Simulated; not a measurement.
**CaAlO: a trial structure relaxed**

The task: take a trial cell of CaAlO to zero force and stress.

Program: an electronic-structure code. Level of theory: DFT PBE, scalar-relativistic, plane waves, PAW. These are calculated values, not measurements.

**1. Starting point**

The structure is hexagonal, space group P-6m2 (No. 187). Conventional cell: a = 3.773 Å, b = 3.773 Å, c = 3.624 Å, α = 90.00°, β = 90.00°, γ = 120.00°. Ca (site symmetry -6m2) has 6 Al at 2.83 Å and 6 O at 2.83 Å in its first shell of neighbours. Al (site symmetry -6m2) has 3 O at 2.18 Å in its first shell of neighbours. O (site symmetry -6m2) is surrounded by 3 Al at 2.18 Å and 6 Ca at 2.83 Å.

Structure file:

```
Ca Al O
1.0
     3.77283    0.00000    0.00000
    -1.88642    3.26737    0.00000
     0.00000    0.00000    3.62422
Ca Al O
1 1 1
Cartesian
  0.0000 0.0000 0.0000
  0.0000 2.1782 1.8121
  1.8864 1.0891 1.8121
```

Recipe of the guess: species swapped into a database cell of GdPPt (P-6m2, No. 187), with Ca on the Gd sites, O on the P sites and Al on the Pt sites. Lengths come from tabulated atomic sizes and are only a guess.

**2. Probe: one point on a coarse mesh**

input.yaml reads:

```yaml
crystal:
  lattice:
    - [3.772834, 0.0, 0.0]
    - [-1.886417, 3.26737009, 0.0]
    - [0.0, 0.0, 3.62421849]
  atoms:
    - { symbol: Ca, position: [0.0, 0.0, 0.0] }
    - { symbol: Al, position: [0.33333333, 0.66666667, 0.5] }
    - { symbol: O, position: [0.66666667, 0.33333333, 0.5] }
basis:
  ecutwfc: 420
kpoints:
  mp_grid: { grid: [6, 6, 6] }
hamiltonian:
  xc: pbe
scf:
  occupations: { method: gaussian, width: 0.1 }
  lower_state_search: "off"
output:
  forces: true
  stress: true
  eigenvalues: true
```

The run is started by

```bash
$ dft run input.yaml --threads 1 --pin off --max-ram 2560MiB --backend cpu --events-out ev --progress --plain --runs-dir out
```

What it wrote, cut to the lines that bear on the results:

```text
Warning: RAYON_NUM_THREADS=1 ignored (pool sized by the plan → 1); use --threads N
[...]
Pseudopotentials: kind: paw
Pseudopotential: Ca, paw, valence charge 10, recommended cutoff 420 eV (normal), Ca.paw
Pseudopotential: Al, paw, valence charge 3, recommended cutoff 420 eV (normal), Al.paw
Pseudopotential: O, paw, valence charge 6, recommended cutoff 420 eV (normal), O.paw
Functional definition: PBE
[...]
Crystal: 3 atoms, lattice volume = 44.677 Å³
Basis set: ecut = 420 eV, 877 PW (Γ), exchange–correlation on 54×54×50 points (8 copies of the dense FFT grid, shifted against one another)
Bands: 14, of which v1, the nominal top of the filled ones, is band 10 counted from 1 (9 counted from 0)
Symmetry: 12 space group operations
[...]
SCF converged after 7 iterations
Free energy (F): -2921.580927 eV
[...]
E sigma→0 (E₀):  -2921.575663 eV
Entropy (-TS):   -0.010529 eV (-3.510 meV/atom)
Fermi energy:    9.955530 eV
[...]
--- Forces (eV/Å), atoms counted from 1 ---
  atom   1  Ca     0.00000000     0.00000000     0.00000000
  atom   2  Al    -0.00000000     0.00000000     0.00000000
  atom   3  O      0.00000000    -0.00000000     0.00000000
[...]
--- Stress (GPa, compression-positive) ---
       10.223026       0.000000       0.000000
        0.000000      10.223026       0.000000
        0.000000       0.000000      16.951377
  P = ⅓ Tr σ = 12.4658 GPa (124.658 kbar)
--- Band table (eV; the first three rows and the last of 28) ---
  k-point 0: bands = ["-30.9980", "-12.1626", "-11.9766", "-11.9766", "-9.7416", "4.4172", "4.4172", "4.8618", "5.4736", "10.0122", "12.0690", "12.0690", "14.0209", "14.0209"]
[...]
```

It took 4.7 s on 1 thread of Intel Xeon at 2.50GHz (Skylake/Cascade Lake), shared host; peak memory 0.32 GiB.

From the probe: pressure 12.5 GPa, largest force 0.00 eV/Å, gap on this mesh none (metal). A cheap, loose relaxation comes first.

**3. Spin check on a coarse mesh**

input.yaml: that of step 2 with these lines changed.

```diff
@@ -8,3 +8,3 @@
     - { symbol: Al, position: [0.33333333, 0.66666667, 0.5] }
-    - { symbol: O, position: [0.66666667, 0.33333333, 0.5] }
+    - { symbol: O, position: [0.66666667, 0.33333333, 0.5], spin: 1.0 }
 basis:
@@ -22 +22,4 @@
   eigenvalues: true
+  populations: true
+magnetization:
+  spin_polarized: true
```

The run is started by

```bash
$ dft run input.yaml --threads 1 --pin off --max-ram 2560MiB --backend cpu --events-out ev --progress --plain --runs-dir out
```

What it wrote, cut to the lines that bear on the results:

```text
[...]
SCF converged after 18 iterations
Magnetization: 0.0000 μB (9.5000 up, 9.5000 down)
Absolute magnetization: 0.0000 μB (∫|ρ↑−ρ↓|, with the PAW one-centre terms)
Spin contamination: 0.0000 ħ² per cell (⟨S²⟩ above its minimum at these occupations)
Per-site moments (μB) at R_I (Å): [(9.10198308151944e-6, 1.168802478848932), (1.7795345285091906e-6, 0.8985267745109781), (1.0546557975618828e-6, 0.8985267745109781)]
[...]
  P = ⅓ Tr σ = 12.4658 GPa (124.658 kbar)
--- Band table (eV; the first three rows and the last of 56) ---
  k-point 0 ↑: bands = ["-30.9981", "-12.1626", "-11.9766", "-11.9766", "-9.7414", "4.4174", "4.4174", "4.8618", "5.4738", "10.0122", "12.0690", "12.0690", "14.0208", "14.0208"]
[...]
--- Löwdin populations: 3 sites ---
  site symbol       q [e]    m [muB]
     0     Ca      8.2682     0.0000
     1     Al      3.3622     0.0000
     2      O      6.8552     0.0000
  spilling = 0.027072 (of n_electrons = 19.000000)
```

It took 17 s on 1 thread of Intel Xeon at 2.50GHz (Skylake/Cascade Lake), shared host; peak memory 0.34 GiB.

Site by site:

| atom | Löwdin electrons |
| --- | --- |
| Ca1 | 8.27 |
| Al2 | 3.36 |
| O3 | 6.86 |

The Löwdin counts miss 0.51 of the 19 electrons, which the atomic orbitals do not span, so they are no charges.

The same cell is solved with trial moments on O. The largest site moment that stays is 0.00 μB and the cell's total 0.00 μB. The workflow keeps spin only above 0.25 μB on a site, so the next run goes without spin.

(Continued in part 2 of 3.)
